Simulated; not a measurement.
# LiFeAs (P4/nmm): the volume at zero pressure, part 4 of 4

Where does the pressure of LiFeAs (P4/nmm) vanish?

DFT r²SCAN, scalar-relativistic, plane waves, PAW. Earlier steps stand in the parts before.

## Step 5: Next volume, run 4

Input file input.yaml:

```yaml
crystal:
  lattice:
    - [3.6861412269, 0.0, 0.0]
    - [0.0, 3.6861412269, 0.0]
    - [0.0, 0.0, 6.5839694697]
  atoms:
    - { symbol: Li, position: [0.5, 0.0, 0.654364803] }
    - { symbol: Li, position: [0.0, 0.5, 0.345635197] }
    - { symbol: Fe, position: [0.0, 0.0, 0.0], spin: 2.98 }
    - { symbol: Fe, position: [0.5, 0.5, 0.0], spin: 2.98 }
    - { symbol: As, position: [0.5, 0.0, 0.2514831809] }
    - { symbol: As, position: [0.0, 0.5, 0.7485168191] }
basis:
  ecutwfc: 500
  ecutrho_ratio: 4
kpoints:
  mp_grid: { grid: [10, 10, 8] }
hamiltonian:
  xc: r2scan
scf:
  occupations: { method: gaussian, width: 0.05 }
output:
  forces: true
  stress: true
  eigenvalues: true
  populations: true
magnetization:
  spin_polarized: true
relax:
  f_tol: 0.01
  max_steps: 40
  cell: { stress_tol: 0.1, fix: [volume] }
```

The run is started by

```bash
$ dft run input.yaml --threads 2 --pin off --max-ram 5120MiB --backend cpu --events-out ev --progress --plain --runs-dir out
```

The program printed:

```text
Warning: RAYON_NUM_THREADS=2 ignored (pool sized by the plan → 2); use --threads N
Engine: dft, aarch64-unknown-linux-gnu
Pseudopotentials: kind: paw
Pseudopotential: Li, paw, valence charge 3, recommended cutoff 500 eV (meta_gga), Li.paw
Pseudopotential: Fe, paw, valence charge 16, recommended cutoff 500 eV (meta_gga), Fe.paw
Pseudopotential: As, paw, valence charge 15, recommended cutoff 500 eV (meta_gga), As.paw
Functional definition: r2SCAN
  parameter k0 = 0.174
  parameter k1 = 0.065
  parameter a1 = 4.9479
  exchange = r2scan_x(k0 = k0, k1 = k1, a1 = a1)
  correlation = r2scan_c
Crystal: 6 atoms, lattice volume = 89.461 Å³
Basis set: ecut = 500 eV, 2281 PW (Γ), exchange–correlation on 108×108×200 points (64 copies of the dense FFT grid, shifted against one another)
Bands: 45, of which v1, the nominal top of the filled ones, is band 34 counted from 1 (33 counted from 0)
Symmetry: 16 space group operations
Space group: P4/nmm (ITA 129), of the structure as read, at distance tolerance 4.5e-5 Å
Magnetic group: BNS 129.411 (UNI 1071), of the structure as read, at distance tolerance 4.5e-5 Å
k-points: 105 of 800
Non-local potential: Li, projectors of the file, l = 0: 3, l = 1: 2, l = 2: 1
Non-local potential: Fe, projectors of the file, l = 0: 3, l = 1: 2, l = 2: 3, l = 3: 1
Non-local potential: As, projectors of the file, l = 0: 2, l = 1: 2, l = 2: 3, l = 3: 1
PAW form: soft (Blöchl's): semilocal exchange-correlation on the pseudo side does not see the compensation charge
PAW frozen core: Fe, regenerated for the run's functional (the file was generated under x = pbe(κ = 0.804, μ = 0.2195149727645171), c = pbe(β = 0.06672455060314922))
PAW frozen core: As, regenerated for the run's functional (the file was generated under x = pbe(κ = 0.804, μ = 0.2195149727645171), c = pbe(β = 0.06672455060314922))
PAW one-centre angular grid: Li, 302 points (default); XC on 327 of its mesh's 2665 points in the sphere
PAW one-centre angular grid: Fe, 590 points (default); XC on 160 Gauss nodes
PAW one-centre angular grid: As, 590 points (default); XC on 160 Gauss nodes
Initial density: superposition of atomic densities (chi_scale 0.1, normalization cell, long waves kept (reshape's long-wave potential 0.10 eV rms))
Starting moments: Σ|m| = 5.96 μB on 2 of 6 sites
Initial wavefunctions: pseudopotential atomic-orbital guess
Functional: x = r2scan, c = r2scan; τ floored in thin density (d = 2e-4 eV/Å³)
SCF iter   1: F=—  HF=-19111.919207 eV  |F-HF|=—  |Δ(HF+E_count)|=         —  Δρ=4.06e-2 (↑4.06e-2 ↓2.48e-2)  dr2=5.77e0  dr2_τ=1.92e-2  dr2_m=2.42e-1  M=5.522 μB ∫|m|=5.942 μB  β_m=1.00  ethr=3.10e-3  ⟨swp⟩=6.0  Hψ=33486  notcnv=0  defer=15
Mixer restart at iter 1: flushing history
preconditioner: auto → Kerker (q_TF=auto, 2.606 Å⁻¹)  [metal: Δε(μ)=0.018 eV  Ē_g=8.828 eV  σ=0.050 eV  W_gap=0.20  n_scr=36 (ndim 8)  ℏωp=20.8 eV  f_vac=0.000  D(μ)=2.69/eV (n_scr^D=16)]
spin=Collinear: Kerker preconditioning applied to the charge; magnetization (m = ρ↑ − ρ↓) channel mixes plain (no charge-response kernel on spin).
SCF iter   2: F=—  HF=-19113.272118 eV  |F-HF|=—  |Δ(HF+E_count)|=    1.35e0  Δρ=1.98e-2 (↑1.68e-2 ↓1.98e-2)  dr2=3.29e0  dr2_τ=5.62e-3  dr2_m=5.89e-3  M=5.341 μB ∫|m|=5.974 μB  β_m=1.00  ethr=3.10e-3  ⟨swp⟩=2.3  Hψ=13927  notcnv=0  defer=977  κ⁻¹=1.0e0(r=1)
SCF iter   3: F=—  HF=-19114.046462 eV  |F-HF|=—  |Δ(HF+E_count)|=   7.74e-1  Δρ=1.10e-2 (↑1.10e-2 ↓8.67e-3)  dr2=1.32e0  dr2_τ=1.19e-3  dr2_m=6.41e-3  M=5.179 μB ∫|m|=5.967 μB  β_m=1.00  ethr=3.10e-3  ⟨swp⟩=2.5  Hψ=13006  notcnv=0  defer=974  κ⁻¹=8.7e-2(r=2)
SCF iter   4: F=—  HF=-19113.665998 eV  |F-HF|=—  |Δ(HF+E_count)|=   3.80e-1  Δρ=7.46e-3 (↑6.76e-3 ↓7.46e-3)  dr2=3.37e-1  dr2_τ=2.65e-3  dr2_m=8.93e-4  M=5.097 μB ∫|m|=5.876 μB  β_m=1.00  ethr=1.94e-3  ⟨swp⟩=2.8  Hψ=13845  notcnv=0  defer=940  κ⁻¹=1.2e-2(r=3)
SCF iter   5: F=—  HF=-19113.693645 eV  |F-HF|=—  |Δ(HF+E_count)|=   2.76e-2  Δρ=5.79e-3 (↑4.80e-3 ↓5.79e-3)  dr2=1.03e-1  dr2_τ=5.68e-4  dr2_m=2.05e-3  M=5.133 μB ∫|m|=5.836 μB  β_m=1.00  ethr=4.96e-4  ⟨swp⟩=2.9  Hψ=14099  notcnv=0  defer=940  κ⁻¹=3.4e-3(r=4)
SCF iter   6: F=—  HF=-19113.891398 eV  |F-HF|=—  |Δ(HF+E_count)|=         —  Δρ=2.91e-3 (↑2.67e-3 ↓2.91e-3)  dr2=1.62e-2  dr2_τ=1.03e-4  dr2_m=3.10e-3  M=5.279 μB ∫|m|=5.976 μB  β_m=1.00  ethr=1.52e-4  ⟨swp⟩=3.0  Hψ=19550  notcnv=0  defer=945
Mixer restart at iter 6: flushing history
SCF iter   7: F=—  HF=-19113.900140 eV  |F-HF|=—  |Δ(HF+E_count)|=   8.74e-3  Δρ=2.05e-3 (↑1.70e-3 ↓2.05e-3)  dr2=1.28e-2  dr2_τ=4.42e-5  dr2_m=7.64e-4  M=5.311 μB ∫|m|=6.013 μB  β_m=1.00  ethr=2.38e-5  ⟨swp⟩=2.0  Hψ=12037  notcnv=0  defer=937  κ⁻¹=1.0e0(r=1)
SCF iter   8: F=—  HF=-19113.915041 eV  |F-HF|=—  |Δ(HF+E_count)|=   1.49e-2  Δρ=1.02e-3 (↑1.02e-3 ↓9.32e-4)  dr2=5.80e-3  dr2_τ=1.21e-5  dr2_m=2.45e-5  M=5.364 μB ∫|m|=6.063 μB  β_m=1.00  ethr=1.88e-5  ⟨swp⟩=2.0  Hψ=17890  notcnv=0  defer=937  κ⁻¹=1.8e-1(r=2)
SCF iter   9: F=—  HF=-19113.920433 eV  |F-HF|=—  |Δ(HF+E_count)|=   5.39e-3  Δρ=8.20e-4 (↑5.02e-4 ↓8.20e-4)  dr2=1.99e-3  dr2_τ=1.19e-5  dr2_m=6.86e-5  M=5.406 μB ∫|m|=6.096 μB  β_m=1.00  ethr=8.53e-6  ⟨swp⟩=2.0  Hψ=17880  notcnv=0  defer=937  κ⁻¹=5.5e-3(r=3)
SCF iter  10: F=—  HF=-19113.920750 eV  |F-HF|=—  |Δ(HF+E_count)|=   3.18e-4  Δρ=2.74e-4 (↑2.74e-4 ↓2.29e-4)  dr2=6.39e-4  dr2_τ=1.45e-6  dr2_m=1.09e-5  M=5.395 μB ∫|m|=6.088 μB  β_m=1.00  ethr=2.92e-6  ⟨swp⟩=2.0  Hψ=14336  notcnv=0  defer=937  κ⁻¹=2.3e-3(r=4)
SCF iter  11: F=—  HF=-19113.920600 eV  |F-HF|=—  |Δ(HF+E_count)|=   1.50e-4  Δρ=2.52e-4 (↑2.50e-4 ↓2.52e-4)  dr2=2.53e-4  dr2_τ=1.66e-6  dr2_m=7.04e-6  M=5.401 μB ∫|m|=6.097 μB  β_m=1.00  ethr=9.39e-7  ⟨swp⟩=2.0  Hψ=11930  notcnv=0  defer=937  κ⁻¹=2.2e-3(r=5)
SCF iter  12: F=—  HF=-19113.921102 eV  |F-HF|=—  |Δ(HF+E_count)|=   5.03e-4  Δρ=1.27e-4 (↑1.11e-4 ↓1.27e-4)  dr2=6.24e-5  dr2_τ=3.60e-7  dr2_m=1.04e-6  M=5.398 μB ∫|m|=6.094 μB  β_m=1.00  ethr=3.71e-7  ⟨swp⟩=2.0  Hψ=17315  notcnv=0  defer=937  κ⁻¹=9.4e-4(r=6)
SCF iter  13: F=—  HF=-19113.921105 eV  |F-HF|=—  |Δ(HF+E_count)|=   2.87e-6  Δρ=9.74e-5 (↑9.74e-5 ↓5.34e-5)  dr2=5.23e-6  dr2_τ=1.26e-7  dr2_m=3.06e-6  M=5.404 μB ∫|m|=6.097 μB  β_m=1.00  ethr=9.18e-8  ⟨swp⟩=2.0  Hψ=14071  notcnv=0  defer=937  κ⁻¹=2.9e-4(r=7)
SCF iter  14: F=—  HF=-19113.921111 eV  |F-HF|=—  |Δ(HF+E_count)|=   6.28e-6  Δρ=2.89e-5 (↑2.72e-5 ↓2.89e-5)  dr2=1.38e-6  dr2_τ=1.58e-8  dr2_m=8.09e-8  M=5.404 μB ∫|m|=6.096 μB  β_m=1.00  ethr=7.70e-9  ⟨swp⟩=2.0  Hψ=16601  notcnv=0  defer=937  κ⁻¹=5.1e-5(r=8)
SCF iter  15: F=—  HF=-19113.921109 eV  |F-HF|=—  |Δ(HF+E_count)|=   2.17e-6  Δρ=1.75e-5 (↑1.75e-5 ↓1.55e-5)  dr2=7.37e-7  dr2_τ=3.29e-9  dr2_m=2.00e-8  M=5.403 μB ∫|m|=6.097 μB  β_m=1.00  ethr=2.03e-9  ⟨swp⟩=2.0  Hψ=16599  notcnv=0  defer=937  κ⁻¹=2.3e-5(r=8)
SCF iter  16: F=—  HF=-19113.921110 eV  |F-HF|=—  |Δ(HF+E_count)|=   1.02e-6  Δρ=1.03e-5 (↑1.03e-5 ↓8.81e-6)  dr2=3.03e-7  dr2_τ=1.33e-9  dr2_m=1.05e-8  M=5.403 μB ∫|m|=6.097 μB  β_m=1.00  ethr=1.08e-9  ⟨swp⟩=2.0  Hψ=16594  notcnv=0  defer=937  κ⁻¹=5.0e-6(r=8)
SCF iter  17: F=—  HF=-19113.921110 eV  |F-HF|=—  |Δ(HF+E_count)|=   5.86e-8  Δρ=5.73e-6 (↑5.73e-6 ↓4.99e-6)  dr2=6.57e-8  dr2_τ=6.01e-10  dr2_m=2.83e-9  M=5.403 μB ∫|m|=6.097 μB  β_m=1.00  ethr=4.46e-10  ⟨swp⟩=2.0  Hψ=16595  notcnv=0  defer=937  κ⁻¹=2.1e-5(r=8)
SCF iter  18: F=—  HF=-19113.921110 eV  |F-HF|=—  |Δ(HF+E_count)|=   1.13e-7  Δρ=3.41e-6 (↑3.41e-6 ↓3.02e-6)  dr2=1.81e-8  dr2_τ=1.55e-10  dr2_m=9.89e-10  M=5.403 μB ∫|m|=6.097 μB  β_m=1.00  ethr=9.67e-11  ⟨swp⟩=2.0  Hψ=16598  notcnv=0  defer=937  κ⁻¹=1.6e-5(r=8)
SCF iter  19: F=-19113.921110 eV  HF=-19113.921110 eV  |F-HF|=2.09e-8  |Δ(HF+E_count)|=   1.13e-8  Δρ=3.03e-6 (↑3.03e-6 ↓1.69e-6)  dr2=3.55e-9  dr2_τ=8.99e-11  dr2_m=2.24e-9  M=5.403 μB ∫|m|=6.097 μB  ethr=2.66e-11  ⟨swp⟩=7.9  Hψ=40065  notcnv=0
SCF 1 converged in 19 iterations: F = -19113.921110 eV  dr2 = 3.55e-9
relax step   1: F+E_penalty+E_count = -19113.92111029 eV  Δ(F+E_penalty+E_count) = +0.000e0 eV  max|allowed force component| = 1.023e-1 eV/Å  Δτ_max = 0.0000 Å  P = -0.245 GPa  Ω = 89.461 Å³  fix = [volume]  reactions: volume -0.245 GPa  (19 SCF iters, dr2 threshold 1.00e-7 eV, accepted)
[... 15 lines left out ...]
relax step   2: F+E_penalty+E_count = -19113.92203847 eV  Δ(F+E_penalty+E_count) = -9.282e-4 eV  max|allowed force component| = 2.820e-2 eV/Å  Δτ_max = 0.0073 Å  P = -0.080 GPa  Ω = 89.461 Å³  energy of the carried Pulay correction = +4.119e-16 eV  fix = [volume]  reactions: volume -0.080 GPa  (9 SCF iters, dr2 threshold 6.00e-7 eV, accepted)
[... 13 lines left out ...]
relax step   3: F+E_penalty+E_count = -19113.92212585 eV  Δ(F+E_penalty+E_count) = -8.738e-5 eV  max|allowed force component| = 2.212e-3 eV/Å  Δτ_max = 0.0030 Å  P = -0.017 GPa  Ω = 89.461 Å³  energy of the carried Pulay correction = +7.963e-16 eV  fix = [volume]  reactions: volume -0.017 GPa  (10 SCF iters, dr2 threshold 4.97e-8 eV, accepted)
[... 13 lines left out ...]
relax step   4: F+E_penalty+E_count = -19113.92213141 eV  Δ(F+E_penalty+E_count) = -5.558e-6 eV  max|allowed force component| = 2.241e-3 eV/Å  Δτ_max = 0.0000 Å  P = -0.017 GPa  Ω = 89.461 Å³  fix = [volume]  reactions: volume -0.017 GPa  stress off target by 8.17e-3 GPa on what of the cell is left free  SCF on the basis re-selected at this cell (its energy is not comparable with the rows above)  (9 SCF iters)
basis re-selected at this cell: Δ(F+E_penalty+E_count) = -5.558e-6 eV, ΔP = +0.000 GPa vs the last step (what re-selecting the basis moved, of the pressure what is left beyond the Pulay correction that the steps carried, after the strain that the cell walked since its last selection, with what the two solves' SCF thresholds leave and, on support functions, any second-order correction that the steps lacked; it is no measure of the basis error at this ecutwfc). This SCF's stress stands 8.17e-3 GPa from its target on what of the cell is left free (relax.cell.stress_tol is 1.00e-1 GPa) and its largest allowed force component is 2.24e-3 eV/Å (relax.f_tol is 1.00e-2 eV/Å): within both
SCF converged after 9 iterations
Stability not checked: this state was not tested for a lower state beside it, because the mixer in use, unlike msr1, does not test its closes by its own steps (another_mixer; see scf.mixing.algorithm and scf.lower_state_search)
Magnetization: 5.3760 μB (36.6880 up, 31.3120 down)
Absolute magnetization: 6.0699 μB (∫|ρ↑−ρ↓|, with the PAW one-centre terms)
Spin contamination: 0.3070 ħ² per cell (⟨S²⟩ above its minimum at these occupations)
Per-site moments (μB) at R_I (Å): [(-0.006460852309122189, 1.0985238630139869), (-0.006460852309122251, 1.0985238630139873), (2.7592672315422875, 1.0192771396287916), (2.7592672315422857, 1.0192771396287916), (-0.05453005110562939, 1.0192771396287923), (-0.05453005110562897, 1.0192771396287916)]
Free energy (F): -19113.922131 eV
Harris-Foulkes:  -19113.922131 eV  (|F-HF|=3.27e-11)
Internal energy: -19113.918104 eV  (E = F + TS)
E sigma→0 (E₀):  -19113.920118 eV
Entropy (-TS):   -0.004027 eV (-0.671 meV/atom)
Fermi energy:    10.387453 eV
--- Per-component energies (eV) ---
  E_band       = -1339.132891
  E_kinetic    = 949.103548
  E_local      = -11253.269390  (includes V_loc(G=0)·N_el)
  E_nonlocal   = -956.011754
  E_hartree    = 5330.216713
  E_xc         = -395.967558
  E_vxc        = -534.948778  (∫ρ·V_xc dr)
  E_paw        = -6499.893391  (= ΣΔE_a)
  E_vpaw       = -239.251132  (= ΣTr[D̂ρ^β])
  E_aug_tail   = 0.000336  (compensation charges beyond the density's cutoff)
  E_vtau       = 34.811266  (kinetic-family band-sum trace: ∫τ·v_τ [+ j·A + Jᵃ·Aᵃ] dr)
  E_ewald      = -6284.602843
  E_core_change = -3.493765  (= ΣΔE_core)
  E_smearing   = -0.004027  (= −TS)
  E_closure    = 0.000000  (closes the sum)
  Σ components = -19113.922131   (vs F -19113.922131, Δ=0.00e0)
--- Forces (eV/Å), atoms counted from 1 ---
  atom   1  Li    -0.00000000     0.00000000     0.00224122
  atom   2  Li     0.00000000     0.00000000    -0.00224122
  atom   3  Fe     0.00000000     0.00000000     0.00000000
  atom   4  Fe    -0.00000000     0.00000000    -0.00000000
  atom   5  As     0.00000000     0.00000000     0.00036440
  atom   6  As    -0.00000000     0.00000000    -0.00036440
  max |Σ_I F_I| component: 5.42e-20 eV/Å
--- Stress (GPa, compression-positive) ---
       -0.013145       0.000000      -0.000000
        0.000000      -0.013145      -0.000000
       -0.000000      -0.000000      -0.025405
  P = ⅓ Tr σ = -0.0172 GPa (-0.172 kbar)
--- Band table (eV; the first three rows and the last of 210) ---
  k-point 0 ↑: bands = ["-82.0647", "-82.0328", "-46.8168", "-46.8168", "-46.7799", "-46.7480", "-46.6779", "-46.6779", "-37.0200", "-37.0146", "-25.5044", "-25.5031", "-25.4946", "-25.4942", "-25.4789", "-25.4789", "-25.4787", "-25.4787", "-25.4632", "-25.4628", "-2.3611", "-1.1044", "4.1710", "5.1052", "5.8854", "5.8854", "6.2463", "7.2285", "7.5056", "7.5056", "7.6701", "8.1330", "9.3282", "9.3282", "9.3796", "10.5430", "12.1906", "12.1906", "13.7295", "15.2692", "15.6043", "16.3452", "16.5192", "16.5192", "17.4486"]
[... 3 lines left out ...]
--- Relaxed structure (3 steps of the walk, 3 accepted, 1 SCFs on fresh bases) ---
  F+E_penalty+E_count = -19113.92213141 eV   max|allowed force component| = 2.241e-3 eV/Å   (the final SCF, on the basis selected at the relaxed cell)
  cell:  # Å, volume = 89.4606 Å³
    - [3.6849027398470255, 9.920842545364432e-36, 0.0]
    - [9.920842545364432e-36, 3.6849027398470255, 0.0]
    - [0.0, 0.0, 6.588395926417045]
  atoms:
    - { symbol: Li, position: [0.5, -2.1259709064572113e-38, 0.654123847774847] }
    - { symbol: Li, position: [4.448594121761731e-37, 0.5, 0.3458761522251531] }
    - { symbol: Fe, position: [-2.7903368147251e-37, 8.078689444537432e-38, -1.0978201701117707e-20] }
    - { symbol: Fe, position: [0.5, 0.5, -1.0978201701117599e-20] }
    - { symbol: As, position: [0.5, 2.9763592690401125e-38, 0.24991496559714177] }
    - { symbol: As, position: [3.667299813638706e-38, 0.5, 0.7500850344028585] }
--- Löwdin populations: 6 sites ---
  site symbol       q [e]    m [muB]
     0     Li      2.3955    -0.0175
     1     Li      2.3955    -0.0175
     2     Fe     15.4073     2.7754
     3     Fe     15.4073     2.7754
     4     As     15.8836    -0.0139
     5     As     15.8836    -0.0139
  spilling = 0.009225 (of n_electrons = 68.000000)
```

It took 4.5 min on 2 threads of Arm Neoverse V2, shared host; peak memory 1.1 GiB.

Step by step:

| step | energy from step 1 (meV/atom) | largest force component (eV/Å) | pressure (GPa) | volume (Å³/atom) |
| --- | --- | --- | --- | --- |
| 1 | 0.0 | 0.102 | -0.25 | 14.910 |
| 2 | -0.2 | 0.028 | -0.08 | 14.910 |
| 3 | -0.2 | 0.002 | -0.02 | 14.910 |
| 4 | -0.2 | 0.002 | -0.02 | 14.910 |

Step 1 is the start. Step 4 repeats the geometry before it on a plane-wave basis chosen anew for the final cell, which leaves the energy as it was. The run keeps the 16 symmetry operations that it found, so it can't reach a distortion that breaks them.

This gives: volume 14.910 Å³/atom, pressure -0.02 GPa, metallic, moments in the atoms' spheres Fe 2.76; As -0.05 μB.

## Step 6: The runs together

| run | functional | volume (Å³/atom) | pressure (GPa) | energy from the first of its functional (meV/atom) | k mesh |
| --- | --- | --- | --- | --- | --- |
| 1 | PBE | 14.541 | 0.04 | 0.0 | 6×6×4 |
| 2 | r2SCAN | 14.541 | 1.29 | 0.0 | 10×10×8 |
| 3 | r2SCAN | 14.666 | 0.83 | -0.8 | 10×10×8 |
| 4 | r2SCAN | 14.910 | -0.02 | -1.5 | 10×10×8 |

The functional changes along the chain: a cheaper one finds the volume first.

## Step 7: Summary of results

What follows sums up all 4 parts. Changes of volume or cell count from the first structure of part 1.

| quantity | value |
| --- | --- |
| volume | 14.910 Å³/atom |
| pressure | -0.02 GPa |
| conventional cell | a = 3.685 Å, b = 3.685 Å, c = 6.588 Å, α = 90.00°, β = 90.00°, γ = 90.00° |
| gap on the mesh | none (metal) |
| moments in the spheres | Fe 2.76; As -0.05 μB |

In words: The volume went from 14.94 to 14.91 Å³/atom (-0.2 %), where 0.02 GPa is left. Only the order of the starting moments is followed; others weren't tried in this session.
